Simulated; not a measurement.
# Ag2CO3: gradients and densities at the nuclei

What field gradients would nuclear probes meet in Ag2CO3? The gradients are computed first, then checked by further runs. The cell is a computed entry of the Materials Project. Planned: a single point, then r2SCAN, then a check of total_charge with xc with lower_state_search, then PBE, rigid cores.

Program: an electronic-structure code. Level of theory: DFT, PBE, plane-wave PAW, default files, scalar-relativistic, as far as a step names no other. These are calculated values, not measurements.

### 1 The system as given

Symmetry: P31c, No. 159, trigonal system. The conventional cell has a = 9.282 Å, b = 9.282 Å, c = 6.079 Å, α = 90.00°, β = 90.00°, γ = 120.00°. Ag (site symmetry 1) has 5 O at 2.29 to 2.65 Å as nearest neighbours. Around Ag (site symmetry 1) lie 2 O at 2.12 to 2.14 Å. C (site symmetry 3) is surrounded by 3 O at 1.29 Å. O (site symmetry 1) is surrounded by 1 C at 1.29 Å.

Structure file:

```
CELL_PARAMETERS angstrom
9.28175 0.00000 0.00000
-4.64088 8.03823 0.00000
0.00000 0.00000 6.07891
ATOMIC_POSITIONS crystal
Ag 0.01791 0.66867 0.49504
Ag 0.98209 0.65076 0.99504
Ag 0.33133 0.34924 0.49504
Ag 0.30315 0.96915 0.28193
Ag 0.03085 0.33400 0.28193
Ag 0.66600 0.69685 0.28193
Ag 0.69685 0.66600 0.78193
Ag 0.65076 0.98209 0.49504
Ag 0.96915 0.30315 0.78193
Ag 0.33400 0.03085 0.78193
Ag 0.34924 0.33133 0.99504
Ag 0.66867 0.01791 0.99504
C 0.00000 0.00000 0.87782
C 0.33333 0.66667 0.72701
C 0.66667 0.33333 0.22701
C 0.00000 0.00000 0.37782
C 0.66667 0.33333 0.71301
C 0.33333 0.66667 0.21301
O 0.92186 0.84012 0.37733
O 0.41875 0.82655 0.21346
O 0.40780 0.58125 0.21346
O 0.73065 0.23763 0.22866
O 0.58125 0.40780 0.71346
O 0.84012 0.92186 0.87733
O 0.76237 0.49302 0.22866
O 0.91827 0.07814 0.37733
O 0.08173 0.15988 0.87733
O 0.59220 0.17345 0.71346
O 0.17345 0.59220 0.21346
O 0.82655 0.41875 0.71346
O 0.07814 0.91827 0.87733
O 0.50698 0.26935 0.22866
O 0.26935 0.50698 0.72866
O 0.15988 0.08173 0.37733
O 0.23763 0.73065 0.72866
O 0.49302 0.76237 0.72866
```

### 2 Single point at the given positions

input.yaml

```yaml
crystal:
  lattice:
    - [9.2817507166, 0.0, 0.0]
    - [-4.6408753583, 8.0382319122, 0.0]
    - [0.0, 0.0, 6.07890833]
  atoms:
    - { symbol: Ag, position: [0.01791269, 0.66867446, 0.49504075] }
    - { symbol: Ag, position: [0.98208731, 0.65076177, 0.99504075] }
    - { symbol: Ag, position: [0.33132554, 0.34923823, 0.49504075] }
    - { symbol: Ag, position: [0.30314796, 0.96914757, 0.28192713] }
    - { symbol: Ag, position: [0.03085243, 0.33400039, 0.28192713] }
    - { symbol: Ag, position: [0.66599961, 0.69685204, 0.28192713] }
    - { symbol: Ag, position: [0.69685204, 0.66599961, 0.78192713] }
    - { symbol: Ag, position: [0.65076177, 0.98208731, 0.49504075] }
    - { symbol: Ag, position: [0.96914757, 0.30314796, 0.78192713] }
    - { symbol: Ag, position: [0.33400039, 0.03085243, 0.78192713] }
    - { symbol: Ag, position: [0.34923823, 0.33132554, 0.99504075] }
    - { symbol: Ag, position: [0.66867446, 0.01791269, 0.99504075] }
    - { symbol: C, position: [0.0, 0.0, 0.87782375] }
    - { symbol: C, position: [0.3333333333, 0.6666666667, 0.72701404] }
    - { symbol: C, position: [0.6666666667, 0.3333333333, 0.22701404] }
    - { symbol: C, position: [0.0, 0.0, 0.37782375] }
    - { symbol: C, position: [0.6666666667, 0.3333333333, 0.71301367] }
    - { symbol: C, position: [0.3333333333, 0.6666666667, 0.21301367] }
    - { symbol: O, position: [0.9218558, 0.84012158, 0.37732797] }
    - { symbol: O, position: [0.4187515, 0.82654913, 0.21346095] }
    - { symbol: O, position: [0.40779763, 0.5812485, 0.21346095] }
    - { symbol: O, position: [0.73065013, 0.23762721, 0.22865872] }
    - { symbol: O, position: [0.5812485, 0.40779763, 0.71346095] }
    - { symbol: O, position: [0.84012158, 0.9218558, 0.87732797] }
    - { symbol: O, position: [0.76237279, 0.49302292, 0.22865872] }
    - { symbol: O, position: [0.91826578, 0.0781442, 0.37732797] }
    - { symbol: O, position: [0.08173422, 0.15987842, 0.87732797] }
    - { symbol: O, position: [0.59220237, 0.17345087, 0.71346095] }
    - { symbol: O, position: [0.17345087, 0.59220237, 0.21346095] }
    - { symbol: O, position: [0.82654913, 0.4187515, 0.71346095] }
    - { symbol: O, position: [0.0781442, 0.91826578, 0.87732797] }
    - { symbol: O, position: [0.50697708, 0.26934987, 0.22865872] }
    - { symbol: O, position: [0.26934987, 0.50697708, 0.72865872] }
    - { symbol: O, position: [0.15987842, 0.08173422, 0.37732797] }
    - { symbol: O, position: [0.23762721, 0.73065013, 0.72865872] }
    - { symbol: O, position: [0.49302292, 0.76237279, 0.72865872] }
kpoints:
  mp_grid: { grid: [3, 3, 4] }
scf:
  occupations: { method: fermi_dirac, width: 0.02 }
hamiltonian:
  xc: pbe
  pseudopotentials: { kind: paw }
output:
  forces: true
  stress: true
  populations: true
  efg: { quadrupole_moments_barn: { O: -0.02558 }, contact_densities: true }
```

Command:

```console
$ dft run input.yaml --threads 1 --pin off --max-ram 3072MiB --backend cpu --events-out ev --progress --plain --runs-dir out
```

Standard output:

```text
Warning: RAYON_NUM_THREADS=1 ignored (pool sized by the plan → 1); use --threads N
Ag: output.efg is read without spin–orbit coupling, which moves field gradients at and beside such atoms by some per cent and up to a factor of two; PAW files take it under magnetization.noncollinear and magnetization.spin_orbit
Engine: dft, aarch64-unknown-linux-gnu
Pseudopotentials: kind: paw
Pseudopotential: Ag, paw, valence charge 19, recommended cutoff 420 eV (normal), Ag.paw
Pseudopotential: C, paw, valence charge 4, recommended cutoff 420 eV (normal), C.paw
Pseudopotential: O, paw, valence charge 6, recommended cutoff 420 eV (normal), O.paw
Functional definition: PBE
  parameter kappa = 0.804
  parameter beta = 0.06672455060314922
  exchange = pbe_x(kappa = kappa, mu = beta*pi^2/3)
  correlation = pbe_c(beta = beta)
Crystal: 36 atoms, lattice volume = 453.540 Å³
Basis set: ecut = 420 eV, 8913 PW (Γ), exchange–correlation on 128×128×90 points (8 copies of the dense FFT grid, shifted against one another)
Bands: 216, of which v1, the nominal top of the filled ones, is band 180 counted from 1 (179 counted from 0)
Symmetry: 6 space group operations
Space group: P31c (ITA 159), of the structure as read, at distance tolerance 7.7e-5 Å
k-points: 10 of 36 (time reversal used)
Non-local potential: Ag, projectors of the file, l = 0: 3, l = 1: 2, l = 2: 2, l = 3: 1
Non-local potential: C, projectors of the file, l = 0: 2, l = 1: 2, l = 2: 1
Non-local potential: O, projectors of the file, l = 0: 2, l = 1: 2, l = 2: 1
PAW form: soft (Blöchl's): semilocal exchange-correlation on the pseudo side does not see the compensation charge
PAW one-centre angular grid: Ag, 590 points (default); XC on 64 Gauss nodes
PAW one-centre angular grid: C, 110 points (default); XC on 64 Gauss nodes
PAW one-centre angular grid: O, 110 points (default); XC on 64 Gauss nodes
Initial density: superposition of atomic densities (neutral atoms: chi_scale 0, normalization atom), corrected by the library's trained network
Initial wavefunctions: pseudopotential atomic-orbital guess
Functional: x = pbe(κ = 0.804, μ = 0.2195149727645171), c = pbe(β = 0.06672455060314922)
SCF iter   1: F=—  HF=-102786.918633 eV  |F-HF|=—  |Δ(HF+E_count)|=         —  Δρ=4.15e-3  dr2=1.04e-1  ethr=1.77e-3  ⟨swp⟩=5.9  Hψ=7378  notcnv=0  defer=231
preconditioner: auto → Resta (q_TF=auto, 2.625 Å⁻¹)  ε∞=6.4  [insulator: Δε(μ)=0.898 eV  Ē_g=12.193 eV  σ=0.020 eV  W_gap=1.00  n_scr=148 (ndim 8)  ℏωp=28.3 eV  f_vac=0.031  D(μ)=0.00/eV (n_scr^D=0)  ε∞_Penn≈6.4]
SCF iter   2: F=—  HF=-102786.909629 eV  |F-HF|=—  |Δ(HF+E_count)|=   9.00e-3  Δρ=1.67e-3  dr2=1.60e-2  ethr=2.88e-5  ⟨swp⟩=2.0  Hψ=3832  notcnv=0  defer=292
SCF iter   3: F=—  HF=-102786.907960 eV  |F-HF|=—  |Δ(HF+E_count)|=   1.67e-3  Δρ=5.84e-4  dr2=2.46e-3  ethr=4.45e-6  ⟨swp⟩=2.0  Hψ=3064  notcnv=0  defer=292
SCF iter   4: F=—  HF=-102786.907697 eV  |F-HF|=—  |Δ(HF+E_count)|=   2.63e-4  Δρ=2.54e-4  dr2=3.21e-4  ethr=6.83e-7  ⟨swp⟩=2.0  Hψ=3148  notcnv=0  defer=292
SCF iter   5: F=—  HF=-102786.907646 eV  |F-HF|=—  |Δ(HF+E_count)|=   5.16e-5  Δρ=1.07e-4  dr2=4.80e-5  ethr=8.91e-8  ⟨swp⟩=2.0  Hψ=3176  notcnv=0  defer=292
SCF iter   6: F=—  HF=-102786.908030 eV  |F-HF|=—  |Δ(HF+E_count)|=   3.85e-4  Δρ=3.68e-5  dr2=6.16e-6  ethr=1.33e-8  ⟨swp⟩=2.0  Hψ=3148  notcnv=0  defer=292
SCF iter   7: F=—  HF=-102786.908034 eV  |F-HF|=—  |Δ(HF+E_count)|=   3.39e-6  Δρ=1.17e-5  dr2=6.62e-7  ethr=1.71e-9  ⟨swp⟩=2.0  Hψ=3165  notcnv=0  defer=292
SCF iter   8: F=—  HF=-102786.908034 eV  |F-HF|=—  |Δ(HF+E_count)|=   3.74e-7  Δρ=7.59e-6  dr2=1.94e-7  ethr=2.78e-11  ⟨swp⟩=12.8  Hψ=9693  notcnv=0
SCF iter   9: F=-102786.908034 eV  HF=-102786.908034 eV  |F-HF|=5.91e-9  |Δ(HF+E_count)|=   5.46e-9  Δρ=2.01e-6  dr2=1.31e-8  ethr=2.78e-11  ⟨swp⟩=4.0  Hψ=6443  notcnv=0
SCF 1 converged in 9 iterations: F = -102786.908034 eV  dr2 = 1.31e-8
SCF converged after 9 iterations
Free energy (F): -102786.908034 eV
Harris-Foulkes:  -102786.908034 eV  (|F-HF|=5.91e-9)
Internal energy: -102786.908034 eV  (E = F + TS)
E sigma→0 (E₀):  -102786.908034 eV
Fermi energy:    10.029333 eV
--- Per-component energies (eV) ---
  E_band       = -4247.186698
  E_kinetic    = 10038.836015
  E_local      = -40227.377586  (includes V_loc(G=0)·N_el)
  E_nonlocal   = 2033.688529
  E_hartree    = 17205.198663
  E_xc         = -3802.828856
  E_vxc        = -4827.171613  (∫ρ·V_xc dr)
  E_paw        = -50302.956544  (= ΣΔE_a)
  E_vpaw       = -5675.611507  (= ΣTr[D̂ρ^β])
  E_aug_tail   = 0.048065  (compensation charges beyond the density's cutoff)
  E_ewald      = -37731.516321
  E_smearing   = -0.000000  (= −TS)
  E_closure    = 0.000000  (closes the sum)
  Σ components = -102786.908034   (vs F -102786.908034, Δ=0.00e0)
--- Forces (eV/Å), atoms counted from 1 ---
  atom   1  Ag     0.01972919     0.00691580     0.00586165
  atom   2  Ag    -0.01585385    -0.01362808     0.00586165
  atom   3  Ag    -0.01585385     0.01362808     0.00586165
  atom   4  Ag    -0.01329092    -0.03976773    -0.00577369
  atom   5  Ag     0.04108532     0.00837359    -0.00577369
  atom   6  Ag    -0.02779440     0.03139414    -0.00577369
  atom   7  Ag     0.04108532    -0.00837359    -0.00577369
  atom   8  Ag    -0.00387534    -0.02054388     0.00586165
  atom   9  Ag    -0.02779440    -0.03139414    -0.00577369
  atom  10  Ag    -0.01329092     0.03976773    -0.00577369
  atom  11  Ag     0.01972919    -0.00691580     0.00586165
  atom  12  Ag    -0.00387534     0.02054388     0.00586165
  atom  13  C      0.00000000    -0.00000000    -0.00211665
  atom  14  C     -0.00000000    -0.00000000    -0.05262987
  atom  15  C     -0.00000000    -0.00000000    -0.05262987
  atom  16  C      0.00000000     0.00000000    -0.00211665
  atom  17  C      0.00000000     0.00000000     0.02462766
  atom  18  C      0.00000000    -0.00000000     0.02462766
  atom  19  O      0.02226359    -0.24513642    -0.00148599
  atom  20  O      0.03812507     0.27997445    -0.01470273
  atom  21  O      0.22340245    -0.17300450    -0.01470273
  atom  22  O      0.24814764    -0.13524880     0.02614043
  atom  23  O     -0.26152752     0.10696994    -0.01470273
  atom  24  O     -0.22342616    -0.10328738    -0.00148599
  atom  25  O     -0.00694492     0.28252656     0.02614043
  atom  26  O     -0.22342616     0.10328738    -0.00148599
  atom  27  O      0.02226359     0.24513642    -0.00148599
  atom  28  O      0.03812507    -0.27997445    -0.01470273
  atom  29  O     -0.26152752    -0.10696994    -0.01470273
  atom  30  O      0.22340245     0.17300450    -0.01470273
  atom  31  O      0.20116257    -0.14184904    -0.00148599
  atom  32  O     -0.24120271    -0.14727776     0.02614043
  atom  33  O     -0.00694492    -0.28252656     0.02614043
  atom  34  O      0.20116257     0.14184904    -0.00148599
  atom  35  O     -0.24120271     0.14727776     0.02614043
  atom  36  O      0.24814764     0.13524880     0.02614043
  max |Σ_I F_I| component: 3.43e-7 eV/Å
--- Stress (GPa, compression-positive) ---
        5.989820       0.000000       0.000000
        0.000000       5.989820       0.000000
        0.000000       0.000000       4.108576
  P = ⅓ Tr σ = 5.3627 GPa (53.627 kbar)
--- PAW observables at the nuclei: V_zz in 10²¹ V/m², potentials from the cell's mean, atoms counted from 1 ---
  atom   1  Ag V_zz =    -6.317718   η = 0.6694   by run symmetry: allowed
            electrostatic potential = -7476.531435 V   contact ρ = 948342.811051 e/Å³
  atom   2  Ag V_zz =    -6.317718   η = 0.6694   by run symmetry: allowed
            electrostatic potential = -7476.531435 V   contact ρ = 948342.811047 e/Å³
  atom   3  Ag V_zz =    -6.317718   η = 0.6694   by run symmetry: allowed
            electrostatic potential = -7476.531435 V   contact ρ = 948342.811047 e/Å³
  atom   4  Ag V_zz =   +12.108547   η = 0.9323   by run symmetry: allowed
            electrostatic potential = -7476.069264 V   contact ρ = 948374.448377 e/Å³
  atom   5  Ag V_zz =   +12.108547   η = 0.9323   by run symmetry: allowed
            electrostatic potential = -7476.069264 V   contact ρ = 948374.448373 e/Å³
  atom   6  Ag V_zz =   +12.108547   η = 0.9323   by run symmetry: allowed
            electrostatic potential = -7476.069264 V   contact ρ = 948374.448385 e/Å³
  atom   7  Ag V_zz =   +12.108547   η = 0.9323   by run symmetry: allowed
            electrostatic potential = -7476.069264 V   contact ρ = 948374.448373 e/Å³
  atom   8  Ag V_zz =    -6.317718   η = 0.6694   by run symmetry: allowed
            electrostatic potential = -7476.531435 V   contact ρ = 948342.811048 e/Å³
  atom   9  Ag V_zz =   +12.108547   η = 0.9323   by run symmetry: allowed
            electrostatic potential = -7476.069264 V   contact ρ = 948374.448385 e/Å³
  atom  10  Ag V_zz =   +12.108547   η = 0.9323   by run symmetry: allowed
            electrostatic potential = -7476.069264 V   contact ρ = 948374.448377 e/Å³
  atom  11  Ag V_zz =    -6.317718   η = 0.6694   by run symmetry: allowed
            electrostatic potential = -7476.531435 V   contact ρ = 948342.811051 e/Å³
  atom  12  Ag V_zz =    -6.317718   η = 0.6694   by run symmetry: allowed
            electrostatic potential = -7476.531435 V   contact ρ = 948342.811048 e/Å³
  atom  13  C  V_zz =    +1.945631   η = 0.0000   by run symmetry: allowed
            electrostatic potential = -412.789275 V   contact ρ = 867.024136 e/Å³
  atom  14  C  V_zz =    +2.186121   η = 0.0000   by run symmetry: allowed
            electrostatic potential = -413.398467 V   contact ρ = 867.145540 e/Å³
  atom  15  C  V_zz =    +2.186121   η = 0.0000   by run symmetry: allowed
            electrostatic potential = -413.398467 V   contact ρ = 867.145540 e/Å³
  atom  16  C  V_zz =    +1.945631   η = 0.0000   by run symmetry: allowed
            electrostatic potential = -412.789275 V   contact ρ = 867.024136 e/Å³
  atom  17  C  V_zz =    +1.973825   η = 0.0000   by run symmetry: allowed
            electrostatic potential = -412.774603 V   contact ρ = 867.072969 e/Å³
  atom  18  C  V_zz =    +1.973825   η = 0.0000   by run symmetry: allowed
            electrostatic potential = -412.774603 V   contact ρ = 867.072969 e/Å³
  atom  19  O  V_zz =   +11.973022   η = 0.4749   by run symmetry: allowed   C_q = -7.4056 MHz
            electrostatic potential = -623.506361 V   contact ρ = 2156.667474 e/Å³
  atom  20  O  V_zz =   +11.982908   η = 0.4450   by run symmetry: allowed   C_q = -7.4117 MHz
            electrostatic potential = -623.511835 V   contact ρ = 2156.854380 e/Å³
  atom  21  O  V_zz =   +11.982908   η = 0.4450   by run symmetry: allowed   C_q = -7.4117 MHz
            electrostatic potential = -623.511835 V   contact ρ = 2156.854380 e/Å³
  atom  22  O  V_zz =   +11.971866   η = 0.7652   by run symmetry: allowed   C_q = -7.4049 MHz
            electrostatic potential = -624.325438 V   contact ρ = 2157.127994 e/Å³
  atom  23  O  V_zz =   +11.982908   η = 0.4450   by run symmetry: allowed   C_q = -7.4117 MHz
            electrostatic potential = -623.511835 V   contact ρ = 2156.854380 e/Å³
  atom  24  O  V_zz =   +11.973022   η = 0.4749   by run symmetry: allowed   C_q = -7.4056 MHz
            electrostatic potential = -623.506361 V   contact ρ = 2156.667474 e/Å³
  atom  25  O  V_zz =   +11.971866   η = 0.7652   by run symmetry: allowed   C_q = -7.4049 MHz
            electrostatic potential = -624.325438 V   contact ρ = 2157.127994 e/Å³
  atom  26  O  V_zz =   +11.973022   η = 0.4749   by run symmetry: allowed   C_q = -7.4056 MHz
            electrostatic potential = -623.506361 V   contact ρ = 2156.667474 e/Å³
  atom  27  O  V_zz =   +11.973022   η = 0.4749   by run symmetry: allowed   C_q = -7.4056 MHz
            electrostatic potential = -623.506361 V   contact ρ = 2156.667474 e/Å³
  atom  28  O  V_zz =   +11.982908   η = 0.4450   by run symmetry: allowed   C_q = -7.4117 MHz
            electrostatic potential = -623.511835 V   contact ρ = 2156.854380 e/Å³
  atom  29  O  V_zz =   +11.982908   η = 0.4450   by run symmetry: allowed   C_q = -7.4117 MHz
            electrostatic potential = -623.511835 V   contact ρ = 2156.854380 e/Å³
  atom  30  O  V_zz =   +11.982908   η = 0.4450   by run symmetry: allowed   C_q = -7.4117 MHz
            electrostatic potential = -623.511835 V   contact ρ = 2156.854380 e/Å³
  atom  31  O  V_zz =   +11.973022   η = 0.4749   by run symmetry: allowed   C_q = -7.4056 MHz
            electrostatic potential = -623.506361 V   contact ρ = 2156.667474 e/Å³
  atom  32  O  V_zz =   +11.971866   η = 0.7652   by run symmetry: allowed   C_q = -7.4049 MHz
            electrostatic potential = -624.325438 V   contact ρ = 2157.127994 e/Å³
  atom  33  O  V_zz =   +11.971866   η = 0.7652   by run symmetry: allowed   C_q = -7.4049 MHz
            electrostatic potential = -624.325438 V   contact ρ = 2157.127994 e/Å³
  atom  34  O  V_zz =   +11.973022   η = 0.4749   by run symmetry: allowed   C_q = -7.4056 MHz
            electrostatic potential = -623.506361 V   contact ρ = 2156.667474 e/Å³
  atom  35  O  V_zz =   +11.971866   η = 0.7652   by run symmetry: allowed   C_q = -7.4049 MHz
            electrostatic potential = -624.325438 V   contact ρ = 2157.127994 e/Å³
  atom  36  O  V_zz =   +11.971866   η = 0.7652   by run symmetry: allowed   C_q = -7.4049 MHz
            electrostatic potential = -624.325438 V   contact ρ = 2157.127994 e/Å³
--- Band table (eV; the first three rows and the last of 10) ---
[... 4 lines left out ...]
--- Löwdin populations: 36 sites ---
  site symbol       q [e]
     0     Ag     18.3257
     1     Ag     18.3257
     2     Ag     18.3257
     3     Ag     18.3633
     4     Ag     18.3633
     5     Ag     18.3633
     6     Ag     18.3633
     7     Ag     18.3257
     8     Ag     18.3633
     9     Ag     18.3633
    10     Ag     18.3257
    11     Ag     18.3257
    12      C      3.2994
    13      C      3.3034
    14      C      3.3034
    15      C      3.2994
    16      C      3.2925
    17      C      3.2925
    18      O      6.5464
    19      O      6.5494
    20      O      6.5494
    21      O      6.5880
    22      O      6.5494
    23      O      6.5464
    24      O      6.5880
    25      O      6.5464
    26      O      6.5464
    27      O      6.5494
    28      O      6.5494
    29      O      6.5494
    30      O      6.5464
    31      O      6.5880
    32      O      6.5880
    33      O      6.5464
    34      O      6.5880
    35      O      6.5880
  spilling = 0.005477 (of n_electrons = 360.000000)
```

Run time: 4.2 min. Hardware: 1 thread of an Arm CPU, shared host; peak memory 1.3 GiB.

The run ends with gap on the mesh 0.89 eV, largest force 0.284 eV/Å, pressure 5.4 GPa.

Site by site (atoms counted from 1):

| site | atoms | first shell | V_zz (10²¹ V/m²) | η | C_Q (MHz) |
| --- | --- | --- | --- | --- | --- |
| Ag1 | 1, 2, 3, 8, … | 5 O at 2.29–2.65 Å | -6.32 | 0.67 | – |
| Ag4 | 4, 5, 6, 7, … | 3 O at 2.12–2.49 Å; also 3 O at 3.11–3.17 Å | 12.11 | 0.93 | – |
| C13 | 13, 16 | 3 O at 1.29 Å | 1.95 | 0.00 | – |
| C14 | 14, 15 | 3 O at 1.29 Å | 2.19 | 0.00 | – |
| C17 | 17, 18 | 3 O at 1.29 Å | 1.97 | 0.00 | – |
| O19 | 19, 24, 26, 27, … | 1 C at 1.29 Å, 2 Ag at 2.14–2.29 Å; also 3 Ag at 3.11–3.17 Å | 11.97 | 0.47 | -7.41 (¹⁷O) |
| O20 | 20, 21, 23, 28, … | 1 C at 1.29 Å, 1 Ag at 2.12 Å, angle 121°; also 3 Ag at 2.49–3.11 Å | 11.98 | 0.45 | -7.41 (¹⁷O) |
| O22 | 22, 25, 32, 33, … | 1 C at 1.29 Å; also 3 Ag at 2.31–2.65 Å | 11.97 | 0.77 | -7.40 (¹⁷O) |

C_Q = eQV_zz/h, which is 24.18 MHz for Q = 1 b and V_zz = 10²¹ V/m²; η = (V_xx − V_yy)/V_zz. Nuclear quadrupole moments: year-2017 set (Pyykkö). A dash under C_Q marks elements without a common quadrupolar isotope.

Direction of the V_zz axis (Cartesian unit vector):

```tsv
site	atom	x	y	z
Ag1	1	0.81	-0.18	0.55
C13	13	0.00	0.00	1.00
C14	14	0.00	0.00	1.00
C17	17	0.00	0.00	1.00
O19	19	0.03	1.00	0.01
O20	20	-0.04	1.00	0.05
O22	22	0.78	-0.63	-0.05
```

(Part 1 of 4 ends here.)
